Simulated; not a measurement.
Crystal: ZrNi2P2.

```
CELL_PARAMETERS angstrom
-1.85132 1.85132 4.78377
1.85132 -1.85132 4.78377
1.85132 1.85132 -4.78377
ATOMIC_POSITIONS crystal
Zr 0.00000 0.00000 0.00000
Ni 0.75000 0.25000 0.50000
Ni 0.25000 0.75000 0.50000
P 0.38226 0.38226 0.00000
P 0.61774 0.61774 0.00000
```

The cell comes from a database or a generator and needn't be the stable form of this composition.

Program: an electronic-structure code. Alike in all runs: task single point; level PBE; potentials or basis built-in PAW; cell as given; cutoff (eV) 420; smearing fermi-dirac 0.05 eV. Hardware: 2 threads of Arm Neoverse V1, with other jobs on the host.

Task: Order these runs on this cell by their wall time, lowest first.
A. spin collinear, ferromagnetic start; k mesh 10 × 10 × 10
B. spin non-collinear, random start; k mesh 7 × 7 × 7
C. spin off; k mesh 10 × 10 × 10
D. spin collinear, ferrimagnetic start; k mesh 10 × 10 × 10

Result: C (7.3 s), A (25 s), B (52 s), D (120 s).

Caveats: the starting moments weren't kept (some runs).
